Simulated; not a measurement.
# Al: a line through a two-coordinate scan

How does the energy of Al (P6_3/mmc, No. 194; 4 atoms in the cell) vary with lattice constant c, at lattice constant a (and b) = 2.832 Å?

Method: DFT PBE+D3(BJ), scalar-relativistic, plane waves, PAW.

72 further runs of the same task are left out: 72 set aside as unsound or not needed.

**1. The system as given**

The structure is hexagonal, space group P6_3/mmc (No. 194). The conventional cell has a = 2.815 Å, b = 2.815 Å, c = 9.242 Å, α = 90.00°, β = 90.00°, γ = 120.00°. Around Al (site symmetry -3m) lie 12 Al at 2.81 to 2.82 Å. Al (site symmetry -6m2) has 12 Al at 2.81 to 2.82 Å as nearest neighbours.

Coordinates:

```
CELL_PARAMETERS angstrom
2.81478 0.00000 0.00000
-1.40739 2.43767 0.00000
0.00000 0.00000 9.24180
ATOMIC_POSITIONS crystal
Al 0.00000 0.00000 0.00000
Al 0.33333 0.66667 0.25000
Al 0.00000 0.00000 0.50000
Al 0.66667 0.33333 0.75000
```

It goes back to an entry of the Materials Project, which need not be the stable form.

This cell was relaxed beforehand with the same method: volume 15.85 Å³/atom, gap on the mesh none (metal).

**2. Plan of the line**

The energy is mapped over the lattice constants a and c of the conventional cell.

The axes are (1) lattice constant a (and b): 11 values from 2.730 to 2.899 Å; (2) lattice constant c: 11 values from 7.911 to 10.573 Å.

Nothing else is relaxed (symmetry fixes all fractional coordinates). Energies count from the relaxed crystal. Points are written as (first, second).

**3. Point (2.832 Å, 7.911 Å)**

input.yaml

```yaml
crystal:
  lattice:
    - [2.8317, 0.0, 0.0]
    - [-1.41585, 2.4523241359, 0.0]
    - [0.0, 0.0, 7.911]
  atoms:
    - { symbol: Al, position: [0.0, 0.0, 0.0] }
    - { symbol: Al, position: [0.3333333333, 0.6666666667, 0.25] }
    - { symbol: Al, position: [0.0, 0.0, 0.5] }
    - { symbol: Al, position: [0.6666666667, 0.3333333333, 0.75] }
basis:
  ecutwfc: 420
kpoints:
  mp_grid: { grid: [18, 18, 4] }
hamiltonian:
  xc: pbe
  dispersion: d3bj
scf:
  occupations: { method: gaussian, width: 0.15 }
output:
  forces: true
  stress: true
  eigenvalues: true
  write_density: true
  write_potential: true
  elf: true
  volumetric_format: npy
```

The run is started by

```sh
dft run input.yaml --threads 2 --pin off --max-ram 4096MiB --backend cpu --events-out ev --progress --plain --runs-dir out
```

Standard output (excerpt; [...] marks lines left out):

```text
Warning: RAYON_NUM_THREADS=2 ignored (pool sized by the plan → 2); use --threads N
[...]
Pseudopotentials: kind: paw
Pseudopotential: Al, paw, valence charge 3, recommended cutoff 420 eV (normal), Al.paw
Functional definition: PBE
[...]
Crystal: 4 atoms, lattice volume = 54.936 Å³
Basis set: ecut = 420 eV, 1095 PW (Γ), exchange–correlation on 40×40×108 points (8 copies of the dense FFT grid, shifted against one another)
Bands: 10, of which v1, the nominal top of the filled ones, is band 6 counted from 1 (5 counted from 0)
Symmetry: 24 space group operations
Space group: P63/mmc (ITA 194), of the structure as read, at distance tolerance 3.8e-5 Å
k-points: 111 of 1296
[...]
SCF iter   1: F=—  HF=-2150.480885 eV  |F-HF|=—  |Δ(HF+E_count)|=         —  Δρ=1.99e-3  dr2=2.29e-3  ethr=1.77e-3  ⟨swp⟩=7.1  Hψ=20791  notcnv=0  defer=2
[...]
SCF iter   6: F=-2150.480114 eV  HF=-2150.480114 eV  |F-HF|=1.19e-8  |Δ(HF+E_count)|=   1.29e-9  Δρ=4.10e-6  dr2=1.79e-8  ethr=6.00e-10  ⟨swp⟩=8.4  Hψ=9385  notcnv=0
[...]
SCF converged after 6 iterations
Free energy (F): -2150.480114 eV
[...]
E sigma→0 (E₀):  -2150.471738 eV
Entropy (-TS):   -0.016752 eV (-4.188 meV/atom)
Fermi energy:    9.943856 eV
[...]
--- Forces (eV/Å), atoms counted from 1 ---
  atom   1  Al     0.00000000     0.00000000    -0.00000000
  atom   2  Al    -0.00000000     0.00000000     0.00000000
  atom   3  Al     0.00000000     0.00000000     0.00000000
  atom   4  Al     0.00000000    -0.00000000    -0.00000000
[...]
--- Stress (GPa, compression-positive) ---
       12.351526      -0.000000       0.000000
       -0.000000      12.351526       0.000000
        0.000000       0.000000      37.337812
  P = ⅓ Tr σ = 20.6803 GPa (206.803 kbar)
--- Band table (eV; the first three rows and the last of 111) ---
  k-point 0: bands = ["-2.4706", "-0.1412", "-0.1358", "5.8912", "7.4567", "17.1282", "17.2665", "19.4851", "19.4851", "19.7059", "19.7059", "20.8240", "20.8240", "21.0842"]
[...]
```

It took 1.8 s on 2 threads of Intel Xeon 6975P-C (Granite Rapids), shared host; peak memory 0.42 GiB.

Density in a lattice plane of the grid's cell (edges 2.83 and 7.91 Å, at 0.000 of the third edge), which holds Al.

Values in e/Å³, 12 rows by 6 columns:
```
0.18 0.23 0.25 0.22 0.25 0.23
0.26 0.25 0.25 0.23 0.25 0.25
0.22 0.23 0.23 0.20 0.23 0.23
0.26 0.25 0.25 0.23 0.25 0.25
0.18 0.23 0.25 0.22 0.25 0.23
0.07 0.10 0.23 0.22 0.23 0.10
0.18 0.23 0.25 0.22 0.25 0.23
0.26 0.25 0.25 0.23 0.25 0.25
0.22 0.23 0.23 0.20 0.23 0.23
0.26 0.25 0.25 0.23 0.25 0.25
0.18 0.23 0.25 0.22 0.25 0.23
0.07 0.10 0.23 0.22 0.23 0.10
```
Columns run along the first of these edges and rows up along the second, over one cell in 6 and 12 even steps from the bottom left corner. Atoms in the plane (fractional): Al at (0.00, 0.00), Al at (0.00, 0.50).

ELF in the same plane.

Values, 12 rows by 6 columns:
```
0.24 0.45 0.60 0.56 0.60 0.45
0.62 0.63 0.60 0.54 0.60 0.63
0.52 0.55 0.50 0.35 0.50 0.55
0.62 0.63 0.60 0.54 0.60 0.63
0.24 0.45 0.60 0.56 0.60 0.45
0.20 0.04 0.50 0.53 0.50 0.04
0.24 0.45 0.60 0.56 0.60 0.45
0.62 0.63 0.60 0.54 0.60 0.63
0.52 0.55 0.50 0.35 0.50 0.55
0.62 0.63 0.60 0.54 0.60 0.63
0.24 0.45 0.60 0.56 0.60 0.45
0.20 0.04 0.50 0.53 0.50 0.04
```
Columns run along the first of these edges and rows up along the second, over one cell in 6 and 12 even steps from the bottom left corner. Atoms in the plane (fractional): Al at (0.00, 0.00), Al at (0.00, 0.50).

Both are smooth fields of the valence electrons: close to the nuclei they are not physical.

Outside the cores ELF peaks at 0.72 beside Al, off the lines to its neighbours, 1.2 Å from Al.

That is 215 meV/atom from the zero.

**4. The run at (2.832 Å, 8.177 Å)**

input.yaml, as its differences from that of step 3:

```diff
@@ -4,3 +4,3 @@
     - [-1.41585, 2.4523241359, 0.0]
-    - [0.0, 0.0, 7.911]
+    - [0.0, 0.0, 8.1771]
   atoms:
@@ -23,5 +23 @@
   eigenvalues: true
-  write_density: true
-  write_potential: true
-  elf: true
-  volumetric_format: npy
```

The run is started by

```sh
dft run input.yaml --threads 2 --pin off --max-ram 4096MiB --backend cpu --events-out ev --progress --plain --runs-dir out
```

Standard output (excerpt; [...] marks lines left out):

```text
Warning: RAYON_NUM_THREADS=2 ignored (pool sized by the plan → 2); use --threads N
[...]
[... 3 set-up lines as earlier in the session ...]
[...]
Crystal: 4 atoms, lattice volume = 56.784 Å³
Basis set: ecut = 420 eV, 1119 PW (Γ), exchange–correlation on 40×40×120 points (8 copies of the dense FFT grid, shifted against one another)
Bands: 10, of which v1, the nominal top of the filled ones, is band 6 counted from 1 (5 counted from 0)
[... 2 set-up lines as earlier in the session ...]
k-points: 111 of 1296
[...]
SCF iter   1: F=—  HF=-2150.851581 eV  |F-HF|=—  |Δ(HF+E_count)|=         —  Δρ=1.97e-3  dr2=2.37e-3  ethr=1.77e-3  ⟨swp⟩=6.7  Hψ=20620  notcnv=0  defer=4
[...]
SCF iter   6: F=-2150.850904 eV  HF=-2150.850904 eV  |F-HF|=2.76e-9  |Δ(HF+E_count)|=   1.28e-8  Δρ=1.94e-6  dr2=4.19e-9  ethr=1.67e-10  ⟨swp⟩=5.3  Hψ=7535  notcnv=0
[...]
SCF converged after 6 iterations
Free energy (F): -2150.850904 eV
[...]
E sigma→0 (E₀):  -2150.843107 eV
Entropy (-TS):   -0.015592 eV (-3.898 meV/atom)
Fermi energy:    9.527660 eV
[...]
--- Forces (eV/Å), atoms counted from 1 ---
  atom   1  Al     0.00000000    -0.00000000     0.00000000
  atom   2  Al     0.00000000    -0.00000000     0.00000000
  atom   3  Al     0.00000000    -0.00000000     0.00000000
  atom   4  Al     0.00000000     0.00000000     0.00000000
[...]
--- Stress (GPa, compression-positive) ---
        7.895554       0.000000       0.000000
       -0.000000       7.895554       0.000000
        0.000000       0.000000      27.095402
  P = ⅓ Tr σ = 14.2955 GPa (142.955 kbar)
--- Band table (eV; the first three rows and the last of 111) ---
  k-point 0: bands = ["-2.6112", "-0.4253", "-0.4234", "5.3037", "6.6484", "15.9213", "16.0014", "19.4027", "19.4027", "19.6070", "19.6070", "20.6862", "20.6862", "20.9229"]
[...]
```

Wall time 1.7 s (2 threads of Intel Xeon 6975P-C (Granite Rapids), shared host); peak memory 0.41 GiB.

Energy on the map's scale: 123 meV/atom.

**5. Grid point (2.832 Å, 8.443 Å)**

input.yaml, as its differences from that of step 4:

```diff
@@ -4,3 +4,3 @@
     - [-1.41585, 2.4523241359, 0.0]
-    - [0.0, 0.0, 8.1771]
+    - [0.0, 0.0, 8.4433]
   atoms:
```

The run is started by

```sh
dft run input.yaml --threads 2 --pin off --max-ram 4096MiB --backend cpu --events-out ev --progress --plain --runs-dir out
```

Standard output (excerpt; [...] marks lines left out):

```text
Warning: RAYON_NUM_THREADS=2 ignored (pool sized by the plan → 2); use --threads N
[...]
[... 3 set-up lines as earlier in the session ...]
[...]
Crystal: 4 atoms, lattice volume = 58.632 Å³
Basis set: ecut = 420 eV, 1145 PW (Γ), exchange–correlation on 40×40×120 points (8 copies of the dense FFT grid, shifted against one another)
Bands: 10, of which v1, the nominal top of the filled ones, is band 6 counted from 1 (5 counted from 0)
[... 1 set-up line as earlier in the session ...]
Space group: P63/mmc (ITA 194), of the structure as read, at distance tolerance 3.9e-5 Å
k-points: 111 of 1296
[...]
SCF iter   1: F=—  HF=-2151.106175 eV  |F-HF|=—  |Δ(HF+E_count)|=         —  Δρ=1.76e-3  dr2=2.02e-3  ethr=1.77e-3  ⟨swp⟩=6.8  Hψ=20784  notcnv=0  defer=5
[...]
SCF iter   6: F=-2151.105657 eV  HF=-2151.105657 eV  |F-HF|=5.32e-11  |Δ(HF+E_count)|=   1.54e-8  Δρ=4.91e-7  dr2=1.58e-10  ethr=5.47e-11  ⟨swp⟩=4.5  Hψ=7561  notcnv=0
[...]
SCF converged after 6 iterations
Free energy (F): -2151.105657 eV
[...]
E sigma→0 (E₀):  -2151.097872 eV
Entropy (-TS):   -0.015569 eV (-3.892 meV/atom)
Fermi energy:    9.180812 eV
[...]
--- Forces (eV/Å), atoms counted from 1 ---
  atom   1  Al     0.00000000     0.00000000     0.00000000
  atom   2  Al    -0.00000000    -0.00000000     0.00000000
  atom   3  Al     0.00000000     0.00000000    -0.00000000
  atom   4  Al     0.00000000     0.00000000     0.00000000
[...]
--- Stress (GPa, compression-positive) ---
        5.042913       0.000000       0.000000
        0.000000       5.042913       0.000000
        0.000000       0.000000      17.212911
  P = ⅓ Tr σ = 9.0996 GPa (90.996 kbar)
--- Band table (eV; the first three rows and the last of 111) ---
  k-point 0: bands = ["-2.7415", "-0.6872", "-0.6863", "4.7840", "5.8812", "14.7714", "14.8193", "19.3221", "19.3221", "19.5112", "19.5112", "20.5520", "20.5520", "20.7687"]
[...]
```

Wall time 1.4 s (2 threads of Intel Xeon 6975P-C (Granite Rapids), shared host); peak memory 0.42 GiB.

Energy on the map's scale: 59 meV/atom.

**6. Changing settings: dr2_threshold 1.0e-11**

input.yaml, as its differences from that of step 5:

```diff
@@ -19,5 +19,6 @@
   occupations: { method: gaussian, width: 0.15 }
+  convergence: { dr2_threshold: 1.0e-11 }
 output:
   forces: true
+  eigenvalues: true
   stress: true
-  eigenvalues: true
```

The run is started by

```sh
dft run input.yaml --threads 2 --pin off --max-ram 4096MiB --backend cpu --events-out ev --progress --plain --runs-dir out
```

Standard output (excerpt; [...] marks lines left out):

```text
Warning: RAYON_NUM_THREADS=2 ignored (pool sized by the plan → 2); use --threads N
[...]
[... 3 set-up lines as earlier in the session ...]
[...]
Crystal: 4 atoms, lattice volume = 58.632 Å³
Basis set: ecut = 420 eV, 1145 PW (Γ), exchange–correlation on 40×40×120 points (8 copies of the dense FFT grid, shifted against one another)
Bands: 10, of which v1, the nominal top of the filled ones, is band 6 counted from 1 (5 counted from 0)
[... 2 set-up lines as earlier in the session ...]
k-points: 111 of 1296
[...]
SCF iter   1: F=—  HF=-2151.106175 eV  |F-HF|=—  |Δ(HF+E_count)|=         —  Δρ=1.76e-3  dr2=2.02e-3  ethr=1.77e-3  ⟨swp⟩=6.8  Hψ=20784  notcnv=0  defer=5
[...]
SCF iter   7: F=-2151.105657 eV  HF=-2151.105657 eV  |F-HF|=4.55e-13  |Δ(HF+E_count)|=  1.96e-11  Δρ=6.16e-8  dr2=2.83e-12  ethr=1.00e-12  ⟨swp⟩=8.5  Hψ=8044  notcnv=0
[...]
SCF converged after 7 iterations
Free energy (F): -2151.105657 eV
[...]
E sigma→0 (E₀):  -2151.097872 eV
Entropy (-TS):   -0.015569 eV (-3.892 meV/atom)
Fermi energy:    9.180811 eV
[...]
--- Forces (eV/Å), atoms counted from 1 ---
  atom   1  Al     0.00000000     0.00000000     0.00000000
  atom   2  Al    -0.00000000    -0.00000000     0.00000000
  atom   3  Al     0.00000000     0.00000000     0.00000000
  atom   4  Al     0.00000000     0.00000000     0.00000000
[...]
--- Stress (GPa, compression-positive) ---
        5.042915       0.000000       0.000000
       -0.000000       5.042915       0.000000
        0.000000       0.000000      17.212898
  P = ⅓ Tr σ = 9.0996 GPa (90.996 kbar)
--- Band table (eV; the first three rows and the last of 111) ---
  k-point 0: bands = ["-2.7415", "-0.6872", "-0.6863", "4.7840", "5.8812", "14.7714", "14.8193", "19.3221", "19.3221", "19.5112", "19.5112", "20.5520", "20.5520", "20.7687"]
[...]
```

It took 1.7 s on 2 threads of Intel Xeon 6975P-C (Granite Rapids), shared host; peak memory 0.41 GiB.

| run | ending | energy change | pressure (GPa) | gap (eV) | force (eV/Å) | cycles | time |
| --- | --- | --- | --- | --- | --- | --- | --- |
| step 5 | converged | 0 | 9.1 | 0.00 | 0.00 | 6 | 1.4 s |
| variant | converged | 0.0 meV/atom | 9.1 | 0.00 | 0.00 | 7 | 1.7 s |

Same state: the changed convergence setting leaves the energy within 0.5 meV/atom. Cost: 7 SCF cycles against 6.

**7. Grid point (2.832 Å, 8.710 Å)**

input.yaml, as its differences from that of step 5:

```diff
@@ -4,3 +4,3 @@
     - [-1.41585, 2.4523241359, 0.0]
-    - [0.0, 0.0, 8.4433]
+    - [0.0, 0.0, 8.7095]
   atoms:
```

The run is started by

```sh
dft run input.yaml --threads 2 --pin off --max-ram 4096MiB --backend cpu --events-out ev --progress --plain --runs-dir out
```

Standard output (excerpt; [...] marks lines left out):

```text
[...]
SCF converged after 6 iterations
Free energy (F): -2151.251829 eV
[...]
E sigma→0 (E₀):  -2151.244086 eV
Entropy (-TS):   -0.015487 eV (-3.872 meV/atom)
Fermi energy:    8.886018 eV
[...]
--- Forces (eV/Å), atoms counted from 1 ---
  atom   1  Al     0.00000000     0.00000000    -0.00000000
  atom   2  Al     0.00000000     0.00000000     0.00000000
  atom   3  Al     0.00000000     0.00000000     0.00000000
  atom   4  Al     0.00000000    -0.00000000    -0.00000000
[...]
--- Stress (GPa, compression-positive) ---
        3.046327      -0.000000       0.000000
        0.000000       3.046327      -0.000000
        0.000000      -0.000000       8.563985
  P = ⅓ Tr σ = 4.8855 GPa (48.855 kbar)
--- Band table (eV; the first three rows and the last of 111) ---
  k-point 0: bands = ["-2.8631", "-0.9299", "-0.9282", "4.3233", "5.1551", "13.6884", "13.7182", "19.2428", "19.2428", "19.4173", "19.4173", "20.4201", "20.4201", "20.6192"]
[...]
```

It took 1.6 s on 2 threads of Intel Xeon 6975P-C (Granite Rapids), shared host; peak memory 0.42 GiB.

Energy on the map's scale: 23 meV/atom.

**8. Grid point (2.832 Å, 8.976 Å)**

input.yaml, as its differences from that of step 7:

```diff
@@ -4,3 +4,3 @@
     - [-1.41585, 2.4523241359, 0.0]
-    - [0.0, 0.0, 8.7095]
+    - [0.0, 0.0, 8.9756]
   atoms:
```

The run is started by

```sh
dft run input.yaml --threads 2 --pin off --max-ram 4096MiB --backend cpu --events-out ev --progress --plain --runs-dir out
```

Standard output (excerpt; [...] marks lines left out):

```text
[...]
SCF converged after 6 iterations
Free energy (F): -2151.320872 eV
[...]
E sigma→0 (E₀):  -2151.312904 eV
Entropy (-TS):   -0.015937 eV (-3.984 meV/atom)
Fermi energy:    8.542680 eV
[...]
--- Forces (eV/Å), atoms counted from 1 ---
  atom   1  Al     0.00000000     0.00000000    -0.00000000
  atom   2  Al     0.00000000    -0.00000000     0.00000000
  atom   3  Al     0.00000000     0.00000000     0.00000000
  atom   4  Al     0.00000000     0.00000000    -0.00000000
[...]
--- Stress (GPa, compression-positive) ---
        0.539285      -0.000000       0.000000
        0.000000       0.539285      -0.000000
        0.000000      -0.000000       3.642074
  P = ⅓ Tr σ = 1.5735 GPa (15.735 kbar)
--- Band table (eV; the first three rows and the last of 111) ---
  k-point 0: bands = ["-2.9771", "-1.1547", "-1.1525", "3.9117", "4.4717", "12.6773", "12.6962", "19.1646", "19.1646", "19.3244", "19.3244", "20.2929", "20.2929", "20.4700"]
[...]
```

Run time: 1.7 s. Hardware: 2 threads of Intel Xeon 6975P-C (Granite Rapids), shared host; peak memory 0.44 GiB.

Energy on the map's scale: 5 meV/atom.

**9. Grid point (2.832 Å, 9.242 Å)**

input.yaml, as its differences from that of step 8:

```diff
@@ -4,3 +4,3 @@
     - [-1.41585, 2.4523241359, 0.0]
-    - [0.0, 0.0, 8.9756]
+    - [0.0, 0.0, 9.2417962341]
   atoms:
```

The run is started by

```sh
dft run input.yaml --threads 2 --pin off --max-ram 4096MiB --backend cpu --events-out ev --progress --plain --runs-dir out
```

Standard output (excerpt; [...] marks lines left out):

```text
Warning: RAYON_NUM_THREADS=2 ignored (pool sized by the plan → 2); use --threads N
[...]
[... 3 set-up lines as earlier in the session ...]
[...]
Crystal: 4 atoms, lattice volume = 64.177 Å³
Basis set: ecut = 420 eV, 1255 PW (Γ), exchange–correlation on 40×40×128 points (8 copies of the dense FFT grid, shifted against one another)
Bands: 10, of which v1, the nominal top of the filled ones, is band 6 counted from 1 (5 counted from 0)
[... 1 set-up line as earlier in the session ...]
Space group: P63/mmc (ITA 194), of the structure as read, at distance tolerance 4.0e-5 Å
k-points: 111 of 1296
[...]
SCF iter   1: F=—  HF=-2151.338645 eV  |F-HF|=—  |Δ(HF+E_count)|=         —  Δρ=1.26e-3  dr2=1.09e-3  ethr=1.77e-3  ⟨swp⟩=6.9  Hψ=20835  notcnv=0  defer=7
[...]
SCF iter   6: F=-2151.338557 eV  HF=-2151.338557 eV  |F-HF|=6.47e-10  |Δ(HF+E_count)|=   1.28e-9  Δρ=8.98e-7  dr2=1.02e-9  ethr=6.02e-11  ⟨swp⟩=5.6  Hψ=7167  notcnv=0
[...]
SCF converged after 6 iterations
Free energy (F): -2151.338557 eV
[...]
E sigma→0 (E₀):  -2151.329639 eV
Entropy (-TS):   -0.017836 eV (-4.459 meV/atom)
Fermi energy:    8.211397 eV
[...]
--- Forces (eV/Å), atoms counted from 1 ---
  atom   1  Al     0.00000000     0.00000000     0.00000000
  atom   2  Al    -0.00000000     0.00000000     0.00000000
  atom   3  Al     0.00000000    -0.00000000     0.00000000
  atom   4  Al     0.00000000    -0.00000000     0.00000000
[...]
--- Stress (GPa, compression-positive) ---
       -1.267985      -0.000000       0.000000
       -0.000000      -1.267985       0.000000
        0.000000       0.000000      -0.478260
  P = ⅓ Tr σ = -1.0047 GPa (-10.047 kbar)
--- Band table (eV; the first three rows and the last of 111) ---
  k-point 0: bands = ["-3.0845", "-1.3658", "-1.3603", "3.5443", "3.8277", "11.7360", "11.7484", "19.0870", "19.0870", "19.2324", "19.2324", "20.1671", "20.1671", "20.3229"]
[...]
```

Wall time 1.9 s (2 threads of Intel Xeon 6975P-C (Granite Rapids), shared host); peak memory 0.44 GiB.

On the map this point reads 0.8 meV/atom.

**10. Point (2.832 Å, 9.508 Å)**

input.yaml, as its differences from that of step 9:

```diff
@@ -4,3 +4,3 @@
     - [-1.41585, 2.4523241359, 0.0]
-    - [0.0, 0.0, 9.2417962341]
+    - [0.0, 0.0, 9.508]
   atoms:
```

The run is started by

```sh
dft run input.yaml --threads 2 --pin off --max-ram 4096MiB --backend cpu --events-out ev --progress --plain --runs-dir out
```

Standard output (excerpt; [...] marks lines left out):

```text
[...]
SCF converged after 6 iterations
Free energy (F): -2151.312311 eV
[...]
E sigma→0 (E₀):  -2151.302196 eV
Entropy (-TS):   -0.020230 eV (-5.058 meV/atom)
Fermi energy:    7.915983 eV
[...]
--- Forces (eV/Å), atoms counted from 1 ---
  atom   1  Al    -0.00000000    -0.00000000     0.00000000
  atom   2  Al     0.00000000     0.00000000     0.00000000
  atom   3  Al    -0.00000000     0.00000000    -0.00000000
  atom   4  Al     0.00000000    -0.00000000    -0.00000000
[...]
--- Stress (GPa, compression-positive) ---
       -2.532608      -0.000000       0.000000
        0.000000      -2.532608       0.000000
        0.000000       0.000000      -4.108729
  P = ⅓ Tr σ = -3.0580 GPa (-30.580 kbar)
--- Band table (eV; the first three rows and the last of 111) ---
  k-point 0: bands = ["-3.1865", "-1.5624", "-1.5566", "3.2143", "3.2212", "10.8614", "10.8703", "19.0086", "19.0086", "19.1410"]
[...]
```

It took 1.2 s on 2 threads of Intel Xeon 6975P-C (Granite Rapids), shared host; peak memory 0.4 GiB.

That is 7 meV/atom from the zero.

(Continued in part 2 of 2.)
